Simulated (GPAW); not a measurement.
# BIr: equation of state with LDA

The system is BIr.

```xyz
2
Lattice="3.0421 0.0000 0.0000 -1.5211 2.6345 0.0000 0.0000 0.0000 2.7030" Properties=species:S:1:pos:R:3 pbc="T T T"
Ir    1.5211    0.8782    0.0000
B     0.0000    0.0000    1.3515
```

The cell comes from a database or a generator and needn't be the stable form of this composition.

| Property | Result |
| --- | --- |
| Program | GPAW 26.7.0 |
| Task | equation of state |
| Functional | LDA |
| Potentials or basis | the program's PAW data sets (release 1.2.1) made for this functional |
| Cutoff | 800 eV |
| Basis | pw |
| k mesh | 8 × 8 × 8 |
| Occupations | fermi-dirac, width 0.05 eV |
| Spin | no spin polarisation |

```yaml
Equilibrium_volume: 10.46 Å³/atom
Bulk_modulus_at_fixed_shape_and_positions: 348 GPa
Pressure_derivative_of_the_bulk_modulus: 4.5
```

Energy against volume, from the lowest point:
| volume (Å³/atom) | energy (meV/atom) |
| --- | --- |
| 10.182 | 7.84 |
| 10.398 | 0.00 |
| 10.615 | 2.20 |
| 10.832 | 13.37 |
| 11.048 | 32.55 |
| 11.265 | 58.89 |
| 11.481 | 91.59 |

Run time: 2.1 min on 1 thread of Arm Neoverse V1, with other jobs on the host, peak memory 0.23 GiB.

Caveat: the cell was scaled at fixed shape and fractional positions, which overstates the stiffness of a crystal with free parameters, most of all of layers and chains. Spin-orbit coupling is left out, which matters for the levels of Ir.
